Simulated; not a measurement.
# Migration of Li in TiO2, part 2 of 4

How high is the barrier in TiO2 when interstitial Li hops to an equivalent place? Supercell of 24 sites with charge +1; relaxed ends, then a climbing-image band.

DFT PBE, scalar-relativistic, plane waves, PAW.

**3. Relaxing cell and atoms**

Input file input.yaml:

```yaml
crystal:
  lattice:
    - [4.59983732, 0.0, 0.0]
    - [0.0, 4.59983732, 0.0]
    - [0.0, 0.0, 2.95921356]
  atoms:
    - { symbol: Ti, position: [0.5, 0.5, 0.0] }
    - { symbol: Ti, position: [0.0, 0.0, 0.5] }
    - { symbol: O, position: [0.69567868, 0.69567868, 0.5] }
    - { symbol: O, position: [0.80432132, 0.19567868, 0.0] }
    - { symbol: O, position: [0.19567868, 0.80432132, 0.0] }
    - { symbol: O, position: [0.30432132, 0.30432132, 0.5] }
basis:
  ecutwfc: 420
kpoints:
  mp_grid: { grid: [6, 6, 10] }
hamiltonian:
  xc: pbe
scf:
  occupations: { method: gaussian, width: 0.02 }
output:
  forces: true
  stress: true
  eigenvalues: true
  write_density: true
  write_potential: true
  elf: true
  volumetric_format: npy
relax:
  adjacent_minimum: "off"
  f_tol: 0.005
  max_steps: 80
  cell: { stress_tol: 0.05 }
```

The run is started by

```bash
> dft run input.yaml --threads 8 --pin off --max-ram 20480MiB --backend cpu --events-out ev --progress --plain --runs-dir out
```

Standard output:

```text
Warning: RAYON_NUM_THREADS=8 ignored (pool sized by the plan → 8); use --threads N
Engine: dft, x86_64-unknown-linux-gnu
Pseudopotentials: kind: paw
Pseudopotential: Ti, paw, valence charge 12, recommended cutoff 420 eV (normal), Ti.paw
Pseudopotential: O, paw, valence charge 6, recommended cutoff 420 eV (normal), O.paw
Functional definition: PBE
  parameter kappa = 0.804
  parameter beta = 0.06672455060314922
  exchange = pbe_x(kappa = kappa, mu = beta*pi^2/3)
  correlation = pbe_c(beta = beta)
Crystal: 6 atoms, lattice volume = 62.613 Å³
Basis set: ecut = 420 eV, 1217 PW (Γ), exchange–correlation on 64×64×40 points (8 copies of the dense FFT grid, shifted against one another)
Bands: 30, of which v1, the nominal top of the filled ones, is band 24 counted from 1 (23 counted from 0)
Symmetry: 16 space group operations
Space group: P42/mnm (ITA 136), of the structure as read, at distance tolerance 4.0e-5 Å
k-points: 60 of 360
Non-local potential: Ti, projectors of the file, l = 0: 3, l = 1: 2, l = 2: 3, l = 3: 1
Non-local potential: O, projectors of the file, l = 0: 2, l = 1: 2, l = 2: 1
PAW form: soft (Blöchl's): semilocal exchange-correlation on the pseudo side does not see the compensation charge
PAW one-centre angular grid: Ti, 590 points (default); XC on 64 Gauss nodes
PAW one-centre angular grid: O, 110 points (default); XC on 64 Gauss nodes
Initial density: superposition of atomic densities (neutral atoms: chi_scale 0, normalization atom), corrected by the library's trained network
Initial wavefunctions: pseudopotential atomic-orbital guess
Functional: x = pbe(κ = 0.804, μ = 0.2195149727645171), c = pbe(β = 0.06672455060314922)
SCF iter   1: F=—  HF=-7277.286461 eV  |F-HF|=—  |Δ(HF+E_count)|=         —  Δρ=2.14e-3  dr2=1.76e-3  ethr=1.77e-3  ⟨swp⟩=5.7  Hψ=7382  notcnv=0
preconditioner: auto → Resta (q_TF=auto, 2.610 Å⁻¹)  ε∞=9.0  [insulator: Δε(μ)=1.845 eV  Ē_g=9.401 eV  σ=0.020 eV  W_gap=1.00  n_scr=18 (ndim 8)  ℏωp=26.5 eV  f_vac=0.019  D(μ)=0.00/eV (n_scr^D=0)  ε∞_Penn≈9.0]
SCF iter   2: F=—  HF=-7277.287184 eV  |F-HF|=—  |Δ(HF+E_count)|=   7.22e-4  Δρ=1.29e-3  dr2=5.48e-4  ethr=3.67e-6  ⟨swp⟩=2.5  Hψ=3571  notcnv=0  defer=86
SCF iter   3: F=—  HF=-7277.287425 eV  |F-HF|=—  |Δ(HF+E_count)|=   2.42e-4  Δρ=6.36e-4  dr2=1.44e-4  ethr=1.14e-6  ⟨swp⟩=2.0  Hψ=2693  notcnv=0  defer=86
SCF iter   4: F=—  HF=-7277.287569 eV  |F-HF|=—  |Δ(HF+E_count)|=   1.43e-4  Δρ=2.32e-4  dr2=2.44e-5  ethr=3.01e-7  ⟨swp⟩=2.6  Hψ=2689  notcnv=0  defer=86
SCF iter   5: F=—  HF=-7277.287598 eV  |F-HF|=—  |Δ(HF+E_count)|=   2.91e-5  Δρ=4.68e-5  dr2=1.41e-6  ethr=5.07e-8  ⟨swp⟩=2.1  Hψ=2502  notcnv=0  defer=86
SCF iter   6: F=-7277.287599 eV  HF=-7277.287599 eV  |F-HF|=2.62e-8  |Δ(HF+E_count)|=   6.54e-7  Δρ=7.91e-6  dr2=6.24e-8  ethr=2.08e-10  ⟨swp⟩=9.2  Hψ=12032  notcnv=0
SCF 1 converged in 6 iterations: F = -7277.287599 eV  dr2 = 6.24e-8
relax step   1: F+E_penalty+E_count = -7277.28759869 eV  Δ(F+E_penalty+E_count) = +0.000e0 eV  max|allowed force component| = 2.889e-3 eV/Å  Δτ_max = 0.0000 Å  P = +4.246 GPa  Ω = 62.613 Å³  (6 SCF iters, dr2 threshold 1.00e-7 eV, accepted)
Crystal: 6 atoms, lattice volume = 63.448 Å³
Basis set: ecut = 420 eV, 1241 PW (Γ), exchange–correlation on 64×64×40 points (8 copies of the dense FFT grid, shifted against one another)
Initial density: handed on by an earlier stage of this run
Initial wavefunctions: those handed on with the density
iter 1 solved again at ethr=8.34e-6 eV; its pass at ethr=3.10e-3 eV (dr2=4.00e-3 eV) is discarded
SCF iter   1: F=—  HF=-7277.299150 eV  |F-HF|=—  |Δ(HF+E_count)|=         —  Δρ=2.78e-3  dr2=4.22e-3  ethr=8.34e-6  ⟨swp⟩=1.0  Hψ=9679  notcnv=0
preconditioner: auto → Resta (q_TF=auto, 2.604 Å⁻¹)  ε∞=9.0  [insulator: Δε(μ)=1.817 eV  Ē_g=9.320 eV  σ=0.020 eV  W_gap=1.00  n_scr=18 (ndim 8)  ℏωp=26.4 eV  f_vac=0.025  D(μ)=0.00/eV (n_scr^D=0)  ε∞_Penn≈9.0]
SCF iter   2: F=—  HF=-7277.298473 eV  |F-HF|=—  |Δ(HF+E_count)|=   6.77e-4  Δρ=1.42e-3  dr2=1.34e-3  ethr=8.34e-6  ⟨swp⟩=2.0  Hψ=3120  notcnv=0
SCF iter   3: F=—  HF=-7277.298290 eV  |F-HF|=—  |Δ(HF+E_count)|=   1.83e-4  Δρ=5.18e-4  dr2=2.07e-4  ethr=2.79e-6  ⟨swp⟩=2.0  Hψ=2847  notcnv=0
SCF iter   4: F=—  HF=-7277.298326 eV  |F-HF|=—  |Δ(HF+E_count)|=   3.62e-5  Δρ=1.64e-4  dr2=2.41e-5  ethr=4.30e-7  ⟨swp⟩=2.5  Hψ=2726  notcnv=0
SCF iter   5: F=—  HF=-7277.298335 eV  |F-HF|=—  |Δ(HF+E_count)|=   8.88e-6  Δρ=3.45e-5  dr2=8.42e-7  ethr=5.03e-8  ⟨swp⟩=2.0  Hψ=2634  notcnv=0
SCF iter   6: F=-7277.298336 eV  HF=-7277.298336 eV  |F-HF|=2.42e-8  |Δ(HF+E_count)|=   9.74e-7  Δρ=7.97e-6  dr2=5.26e-8  ethr=1.25e-9  ⟨swp⟩=9.1  Hψ=12050  notcnv=0
SCF 2 converged in 6 iterations: F = -7277.298336 eV  dr2 = 5.26e-8
relax step   2: F+E_penalty+E_count = -7277.29833595 eV  Δ(F+E_penalty+E_count) = -1.074e-2 eV  max|allowed force component| = 4.904e-2 eV/Å  Δτ_max = 0.0002 Å  P = +1.116 GPa  Ω = 63.448 Å³  energy of the carried Pulay correction = -3.823e-3 eV  (6 SCF iters, dr2 threshold 6.00e-7 eV, accepted)
Crystal: 6 atoms, lattice volume = 63.810 Å³
iter 1 solved again at ethr=1.72e-6 eV; its pass at ethr=3.10e-3 eV (dr2=8.26e-4 eV) is discarded
SCF iter   1: F=—  HF=-7277.298703 eV  |F-HF|=—  |Δ(HF+E_count)|=         —  Δρ=1.16e-3  dr2=7.48e-4  ethr=1.72e-6  ⟨swp⟩=2.3  Hψ=9663  notcnv=0
preconditioner: auto → Resta (q_TF=auto, 2.602 Å⁻¹)  ε∞=9.0  [insulator: Δε(μ)=1.834 eV  Ē_g=9.297 eV  σ=0.020 eV  W_gap=1.00  n_scr=18 (ndim 8)  ℏωp=26.3 eV  f_vac=0.025  D(μ)=0.00/eV (n_scr^D=0)  ε∞_Penn≈9.0]
SCF iter   2: F=—  HF=-7277.298589 eV  |F-HF|=—  |Δ(HF+E_count)|=   1.13e-4  Δρ=6.12e-4  dr2=2.37e-4  ethr=1.56e-6  ⟨swp⟩=2.0  Hψ=2760  notcnv=0
SCF iter   3: F=—  HF=-7277.298600 eV  |F-HF|=—  |Δ(HF+E_count)|=   1.06e-5  Δρ=2.54e-4  dr2=4.15e-5  ethr=4.93e-7  ⟨swp⟩=2.1  Hψ=2300  notcnv=0
SCF iter   4: F=—  HF=-7277.298599 eV  |F-HF|=—  |Δ(HF+E_count)|=   1.08e-6  Δρ=7.43e-5  dr2=3.86e-6  ethr=8.64e-8  ⟨swp⟩=2.8  Hψ=2869  notcnv=0
SCF iter   5: F=-7277.298601 eV  HF=-7277.298600 eV  |F-HF|=1.95e-7  |Δ(HF+E_count)|=   1.61e-6  Δρ=1.62e-5  dr2=2.00e-7  ethr=1.25e-9  ⟨swp⟩=6.2  Hψ=11287  notcnv=0
SCF 3 converged in 5 iterations: F = -7277.298601 eV  dr2 = 2.00e-7
relax step   3: F+E_penalty+E_count = -7277.29860063 eV  Δ(F+E_penalty+E_count) = -2.647e-4 eV  max|allowed force component| = 2.759e-2 eV/Å  Δτ_max = 0.0030 Å  P = -0.081 GPa  Ω = 63.810 Å³  energy of the carried Pulay correction = -5.462e-3 eV  (5 SCF iters, dr2 threshold 6.00e-7 eV, accepted)
[... 8 lines left out ...]
relax step   4: F+E_penalty+E_count = -7277.29875994 eV  Δ(F+E_penalty+E_count) = -1.593e-4 eV  max|allowed force component| = 5.496e-3 eV/Å  Δτ_max = 0.0018 Å  P = -0.059 GPa  Ω = 63.843 Å³  energy of the carried Pulay correction = -5.614e-3 eV  (4 SCF iters, dr2 threshold 5.95e-7 eV, accepted)
[... 8 lines left out ...]
relax step   5: F+E_penalty+E_count = -7277.29881404 eV  Δ(F+E_penalty+E_count) = -5.410e-5 eV  max|allowed force component| = 1.703e-3 eV/Å  Δτ_max = 0.0003 Å  P = +0.005 GPa  Ω = 63.841 Å³  energy of the carried Pulay correction = -5.610e-3 eV  (4 SCF iters, dr2 threshold 1.70e-7 eV, accepted)
[... 11 lines left out ...]
relax step   6: F+E_penalty+E_count = -7277.30522905 eV  Δ(F+E_penalty+E_count) = -6.415e-3 eV  max|allowed force component| = 1.588e-3 eV/Å  Δτ_max = 0.0000 Å  P = +0.182 GPa  Ω = 63.841 Å³  stress off target by 2.19e-1 GPa  SCF on the basis re-selected at this cell (its energy is not comparable with the rows above)  (7 SCF iters)
[... 10 lines left out ...]
relax step   7: F+E_penalty+E_count = -7277.30499683 eV  Δ(F+E_penalty+E_count) = +2.322e-4 eV  max|allowed force component| = 5.834e-6 eV/Å  Δτ_max = 0.0004 Å  P = +0.006 GPa  Ω = 63.902 Å³  energy of the carried Pulay correction = -2.792e-4 eV  (5 SCF iters, dr2 threshold 1.19e-7 eV, accepted)
iter 1 solved again at ethr=1.01e-8 eV; its pass at ethr=3.10e-3 eV (dr2=4.84e-6 eV) is discarded
SCF iter   1: F=—  HF=-7277.305199 eV  |F-HF|=—  |Δ(HF+E_count)|=         —  Δρ=8.37e-6  dr2=1.01e-8  ethr=1.01e-8  ⟨swp⟩=3.1  Hψ=12257  notcnv=0
preconditioner: auto → Resta (q_TF=auto, 2.601 Å⁻¹)  ε∞=9.0  [insulator: Δε(μ)=1.860 eV  Ē_g=9.304 eV  σ=0.020 eV  W_gap=1.00  n_scr=18 (ndim 8)  ℏωp=26.3 eV  f_vac=0.024  D(μ)=0.00/eV (n_scr^D=0)  ε∞_Penn≈9.0]
SCF iter   2: F=—  HF=-7277.305230 eV  |F-HF|=—  |Δ(HF+E_count)|=   3.08e-5  Δρ=4.81e-6  dr2=5.44e-9  ethr=2.10e-11  ⟨swp⟩=2.4  Hψ=3294  notcnv=0
SCF iter   3: F=—  HF=-7277.305230 eV  |F-HF|=—  |Δ(HF+E_count)|=   5.24e-9  Δρ=2.17e-6  dr2=2.00e-9  ethr=1.13e-11  ⟨swp⟩=2.3  Hψ=2488  notcnv=0
SCF iter   4: F=—  HF=-7277.305230 eV  |F-HF|=—  |Δ(HF+E_count)|=   1.59e-9  Δρ=1.11e-6  dr2=6.45e-10  ethr=4.17e-12  ⟨swp⟩=2.2  Hψ=2769  notcnv=0
SCF iter   5: F=—  HF=-7277.305230 eV  |F-HF|=—  |Δ(HF+E_count)|=  7.82e-11  Δρ=3.54e-7  dr2=8.31e-11  ethr=1.34e-12  ⟨swp⟩=2.0  Hψ=2656  notcnv=0
SCF iter   6: F=-7277.305230 eV  HF=-7277.305230 eV  |F-HF|=5.46e-12  |Δ(HF+E_count)|=  3.46e-11  Δρ=1.15e-7  dr2=6.19e-12  ethr=1.00e-12  ⟨swp⟩=5.3  Hψ=7339  notcnv=0
SCF 8 converged in 6 iterations: F = -7277.305230 eV  dr2 = 6.19e-12
relax step   8: F+E_penalty+E_count = -7277.30522955 eV  Δ(F+E_penalty+E_count) = -2.327e-4 eV  max|allowed force component| = 1.532e-5 eV/Å  Δτ_max = 0.0000 Å  P = +0.009 GPa  Ω = 63.902 Å³  stress off target by 1.30e-2 GPa  SCF on the basis re-selected at this cell (its energy is not comparable with the rows above)  (6 SCF iters)
basis re-selected at this cell: Δ(F+E_penalty+E_count) = -2.327e-4 eV, ΔP = +0.003 GPa vs the last step (what re-selecting the basis moved, of the pressure what is left beyond the Pulay correction that the steps carried, after the strain that the cell walked since its last selection, with what the two solves' SCF thresholds leave and, on support functions, any second-order correction that the steps lacked; it is no measure of the basis error at this ecutwfc). This SCF's stress stands 1.30e-2 GPa from its target on what of the cell is left free (relax.cell.stress_tol is 5.00e-2 GPa) and its largest allowed force component is 1.53e-5 eV/Å (relax.f_tol is 5.00e-3 eV/Å): within both
SCF converged after 6 iterations
Free energy (F): -7277.305230 eV
Harris-Foulkes:  -7277.305230 eV  (|F-HF|=5.46e-12)
Internal energy: -7277.305230 eV  (E = F + TS)
E sigma→0 (E₀):  -7277.305230 eV
Fermi energy:    9.691069 eV
--- Per-component energies (eV) ---
  E_band       = -406.872184
  E_kinetic    = 1244.037437
  E_local      = -3130.435861  (includes V_loc(G=0)·N_el)
  E_nonlocal   = 196.261203
  E_hartree    = 1190.703493
  E_xc         = -492.100201
  E_vxc        = -623.172509  (∫ρ·V_xc dr)
  E_paw        = -2721.453306  (= ΣΔE_a)
  E_vpaw       = -474.979783  (= ΣTr[D̂ρ^β])
  E_aug_tail   = 0.010243  (compensation charges beyond the density's cutoff)
  E_ewald      = -3564.328236
  E_smearing   = -0.000000  (= −TS)
  E_closure    = 0.000000  (closes the sum)
  Σ components = -7277.305230   (vs F -7277.305230, Δ=0.00e0)
--- Forces (eV/Å), atoms counted from 1 ---
  atom   1  Ti     0.00000000    -0.00000000     0.00000000
  atom   2  Ti    -0.00000000     0.00000000     0.00000000
  atom   3  O     -0.00001532    -0.00001532     0.00000000
  atom   4  O      0.00001532    -0.00001532     0.00000000
  atom   5  O     -0.00001532     0.00001532    -0.00000000
  atom   6  O      0.00001532     0.00001532    -0.00000000
  max |Σ_I F_I| component: 2.28e-18 eV/Å
--- Stress (GPa, compression-positive) ---
        0.012980      -0.000000       0.000000
       -0.000000       0.012980       0.000000
        0.000000       0.000000       0.002199
  P = ⅓ Tr σ = 0.0094 GPa (0.094 kbar)
--- Band table (eV; the first three rows and the last of 60) ---
  k-point 0: bands = ["-48.1378", "-48.1230", "-24.4355", "-24.4355", "-24.2843", "-24.2843", "-24.2429", "-24.2125", "-9.3141", "-8.1844", "-7.4967", "-7.4967", "3.1222", "3.5573", "4.0268", "5.0559", "5.0559", "6.2577", "6.2577", "6.8792", "8.1002", "8.3344", "8.3344", "8.7613", "10.6209", "10.9056", "11.1739", "11.2498", "11.2498", "13.0011"]
  k-point 1: bands = ["-48.1338", "-48.1197", "-24.4248", "-24.4248", "-24.2848", "-24.2823", "-24.2823", "-24.2564", "-9.2121", "-8.1260", "-7.5438", "-7.5438", "3.2669", "3.6669", "4.1404", "4.9292", "4.9292", "6.4736", "6.4736", "6.5729", "7.6809", "8.1375", "8.1375", "8.7240", "10.8693", "11.0029", "11.1016", "11.3742", "11.3742", "13.1546"]
  k-point 2: bands = ["-48.1229", "-48.1109", "-24.3961", "-24.3961", "-24.3928", "-24.3699", "-24.2776", "-24.2776", "-8.9336", "-7.9821", "-7.6668", "-7.6668", "3.6617", "3.9560", "4.4755", "4.7773", "4.7773", "5.8890", "6.8130", "6.8589", "6.8589", "7.6345", "7.6345", "8.5434", "10.9796", "11.1897", "11.3358", "11.6763", "11.6763", "12.9291"]
  k-point 59: bands = ["-48.0911", "-48.0911", "-24.6611", "-24.6611", "-24.3011", "-24.3011", "-24.2874", "-24.2874", "-8.0710", "-8.0710", "-7.7862", "-7.7862", "4.2018", "4.2018", "4.3034", "4.3034", "5.3276", "5.3276", "6.0560", "6.0560", "7.5534", "7.5534", "8.0952", "8.0952", "11.3171", "11.3171", "11.9310", "11.9310", "11.9664", "11.9664"]
--- Relaxed structure (6 steps of the walk, 6 accepted, 2 SCFs on fresh bases) ---
  F+E_penalty+E_count = -7277.30522955 eV   max|allowed force component| = 1.532e-5 eV/Å   (the final SCF, on the basis selected at the relaxed cell)
  cell:  # Å, volume = 63.9022 Å³
    - [4.643317544701672, -8.366178788754683e-35, 5.578931831176674e-35]
    - [3.625344141793696e-34, 4.643317544701672, -2.7887262629182274e-34]
    - [1.4351824468261014e-34, -1.7940713982371323e-34, 2.9638680014193417]
  atoms:
    - { symbol: Ti, position: [0.5, 0.5, -3.0221419585914953e-35] }
    - { symbol: Ti, position: [2.74988536891653e-20, -7.856815339761503e-21, 0.49999999999999994] }
    - { symbol: O, position: [0.6948714494428591, 0.6948714494428591, 0.49999999999999994] }
    - { symbol: O, position: [0.8051285505571412, 0.19487144944285906, 4.407688548890565e-35] }
    - { symbol: O, position: [0.19487144944285906, 0.8051285505571412, -2.91411347199016e-35] }
    - { symbol: O, position: [0.30512855055714094, 0.30512855055714094, 0.49999999999999994] }
```

Run time: 8.1 s. Hardware: 8 threads of AMD EPYC 7R43 (Zen 3), shared host; peak memory 0.56 GiB.

Step by step:

```csv
step,energy from step 1 (eV/cell),largest force component (eV/Å),pressure (GPa),volume (Å³)
1,0.0000,0.0029,4.25,62.61
2,-0.0107,0.0490,1.12,63.45
3,-0.0110,0.0276,-0.08,63.81
4,-0.0112,0.0055,-0.06,63.84
5,-0.0112,0.0017,0.01,63.84
6,-0.0176,0.0016,0.18,63.84
7,-0.0174,0.0000,0.01,63.90
8,-0.0176,0.0000,0.01,63.90
```

Step 1 is the start. Steps 6, 8 each repeat the geometry before them on a plane-wave basis chosen anew, so the energy can jump there without any move.

|  | before | after | change |
| --- | --- | --- | --- |
| a (Å) | 4.600 | 4.643 | +0.9 % |
| b (Å) | 4.600 | 4.643 | +0.9 % |
| c (Å) | 2.959 | 2.964 | +0.2 % |
| volume (Å³/atom) | 10.44 | 10.65 | +2.1 % |
| shortest distance (Å) | 1.952 | 1.958 | +0.3 % |
| space group (0.01 Å) | P4_2/mnm | P4_2/mnm | same |

The run keeps the 16 symmetry operations of the start, so it could not have lowered the symmetry.

Density in a lattice plane of the grid's cell (edges 4.64 and 4.64 Å, at 0.000 of the third edge), which holds Ti and O.

Values in e/Å³, 12 rows by 12 columns:
```
 0.34  1.10  2.65  2.11  0.61  0.14  0.04  0.04  0.06  0.10  0.13  0.15
 0.49  2.65  6.94  6.00  1.44  0.26  0.08  0.05  0.06  0.06  0.07  0.13
 0.39  2.11  6.00  5.02  1.33  0.32  0.15  0.11  0.10  0.08  0.06  0.10
 0.17  0.61  1.44  1.33  0.69  0.75  1.13  0.58  0.19  0.10  0.06  0.06
 0.06  0.14  0.26  0.32  0.75  4.51  7.41  4.36  0.58  0.11  0.05  0.04
 0.03  0.04  0.08  0.15  1.13  7.41 10.00  7.41  1.13  0.15  0.08  0.04
 0.06  0.04  0.05  0.11  0.58  4.36  7.41  4.51  0.75  0.32  0.26  0.14
 0.17  0.06  0.06  0.10  0.19  0.58  1.13  0.75  0.69  1.33  1.44  0.61
 0.39  0.10  0.06  0.08  0.10  0.11  0.15  0.32  1.33  5.02  6.00  2.11
 0.49  0.13  0.07  0.06  0.06  0.05  0.08  0.26  1.44  6.00  6.94  2.65
 0.34  0.15  0.13  0.10  0.06  0.04  0.04  0.14  0.61  2.11  2.65  1.10
 0.24  0.34  0.49  0.39  0.17  0.06  0.03  0.06  0.17  0.39  0.49  0.34
```
Columns run along the first of these edges and rows up along the second, over one cell in 12 and 12 even steps from the bottom left corner. Atoms in the plane (fractional): Ti at (0.50, 0.50), O at (0.81, 0.19), O at (0.19, 0.81).

ELF in the same plane.

Ten even steps from ' ' (0.00) to '@' (0.83):
```
::++##@@@@@@@@@@%%++--          ..::--==--::....
++%%@@@@%%%%@@@@@@%%++..              ........::
##@@@@%%++++##@@@@%%**::                    ..--
%%@@@@##==--**@@@@@@++::                    ..==
##@@@@@@##**%%@@@@##--..                    ..==
**%%@@@@@@@@@@@@##--........                  ::
==**%%@@@@@@@@**--::==++**++==::              ..
..--++######++::::++####**####++::              
  ..::----::....==####--..--**##==              
              ..==##++      ++##==..            
                ==##**--..--####==....::----::..
..              ::++####**####++::::++######++--
==..              ::==++**++==::--**@@@@@@@@%%**
**::                  ........--##@@@@@@@@@@@@%%
##==..                    ..--##@@@@%%**##@@@@@@
%%==..                    ::++@@@@@@**--==##@@@@
##--..                    ::**%%@@@@##++++%%@@@@
++::........              ..++%%@@@@@@%%%%@@@@%%
::....::--==--::..          --++%%@@@@@@@@@@##++
..::==**##%%##**==::          ::==**##%%##**==::
```
Columns run along the first of these edges and rows up along the second, over one cell in 24 and 20 even steps from the bottom left corner. Atoms in the plane (fractional): Ti at (0.50, 0.50), O at (0.81, 0.19), O at (0.19, 0.81).

Both are smooth fields of the valence electrons: close to the nuclei they are not physical.

Maxima of ELF outside the ion cores: 0.83 in the shell around O, 0.6 Å from O.

**4. The defect cell, relaxed**

The supercell's rows are 1 -1 0; -1 -1 0; 0 1 -2 in vectors of the relaxed cell. Atom 25 is the Li that will move.

Input file input.yaml:

```yaml
crystal:
  lattice:
    - [4.6433175447, -4.6433175447, 0.0]
    - [-4.6433175447, -4.6433175447, 0.0]
    - [0.0, 4.6433175447, -5.9277360028]
  atoms:
    - { symbol: Ti, position: [0.5, 0.0, 0.0] }
    - { symbol: Ti, position: [0.25, 0.75, 0.5] }
    - { symbol: Ti, position: [0.0, 0.5, 0.0] }
    - { symbol: Ti, position: [0.75, 0.25, 0.5] }
    - { symbol: Ti, position: [0.125, 0.125, 0.25] }
    - { symbol: Ti, position: [0.875, 0.875, 0.75] }
    - { symbol: Ti, position: [0.625, 0.625, 0.25] }
    - { symbol: Ti, position: [0.375, 0.375, 0.75] }
    - { symbol: O, position: [0.625, 0.9301285506, 0.25] }
    - { symbol: O, position: [0.375, 0.6801285506, 0.75] }
    - { symbol: O, position: [0.125, 0.4301285506, 0.25] }
    - { symbol: O, position: [0.875, 0.1801285506, 0.75] }
    - { symbol: O, position: [0.0551285506, 0.25, 0.5] }
    - { symbol: O, position: [0.8051285506, 1.0, 1.0] }
    - { symbol: O, position: [0.5551285506, 0.75, 0.5] }
    - { symbol: O, position: [0.3051285506, 0.5, 1.0] }
    - { symbol: O, position: [0.1948714494, 1.0, 0.0] }
    - { symbol: O, position: [0.9448714494, 0.75, 0.5] }
    - { symbol: O, position: [0.6948714494, 0.5, 0.0] }
    - { symbol: O, position: [0.4448714494, 0.25, 0.5] }
    - { symbol: O, position: [0.625, 0.3198714494, 0.25] }
    - { symbol: O, position: [0.375, 0.0698714494, 0.75] }
    - { symbol: O, position: [0.125, 0.8198714494, 0.25] }
    - { symbol: O, position: [0.875, 0.5698714494, 0.75] }
    - { symbol: Li, position: [0.7058554482, 0.6767292782, 0.8745570631] }
total_charge: 1
basis:
  ecutwfc: 420
  xc_grid: 2
kpoints:
  mp_grid: { grid: [3, 3, 3], shift: [0.0, 0.0, 0.0] }
hamiltonian:
  xc: pbe
scf:
  occupations: { method: gaussian, width: 0.02 }
output:
  forces: true
  stress: false
  eigenvalues: true
  write_density: true
  write_potential: true
  elf: true
  volumetric_format: npy
relax:
  adjacent_minimum: "off"
  f_tol: 0.02
  max_steps: 60
```

The run is started by

```bash
> dft run input.yaml --threads 8 --pin off --max-ram 20480MiB --backend cpu --events-out ev --progress --plain --runs-dir out
```

Standard output, cut to the lines that bear on the results:

```text
Warning: RAYON_NUM_THREADS=8 ignored (pool sized by the plan → 8); use --threads N
[...]
[... 3 set-up lines as earlier in the session ...]
Pseudopotential: Li, paw, valence charge 3, recommended cutoff 420 eV (normal), Li.paw
[... 1 set-up line as earlier in the session ...]
[...]
Crystal: 25 atoms, lattice volume = 255.609 Å³
[...]
relax step   6: F+E_penalty+E_count = -29326.16094985 eV  Δ(F+E_penalty+E_count) = -5.479e-2 eV  max|allowed force component| = 1.499e-1 eV/Å  Δτ_max = 0.0979 Å  (11 SCF iters, accepted)
[...]
relax step   7: F+E_penalty+E_count = -29326.19763496 eV  Δ(F+E_penalty+E_count) = -3.669e-2 eV  max|allowed force component| = 7.185e-2 eV/Å  Δτ_max = 0.0860 Å  (8 SCF iters, dr2 threshold 4.45e-6 eV, accepted)
[...]
SCF iter   2: F=—  HF=-29326.200651 eV  |F-HF|=—  |Δ(HF+E_count)|=   7.30e-4  Δρ=8.98e-4  dr2=1.10e-3  ethr=2.60e-6  ⟨swp⟩=1.0  Hψ=1974  notcnv=0  defer=267
```

(Continued in part 3 of 4.)
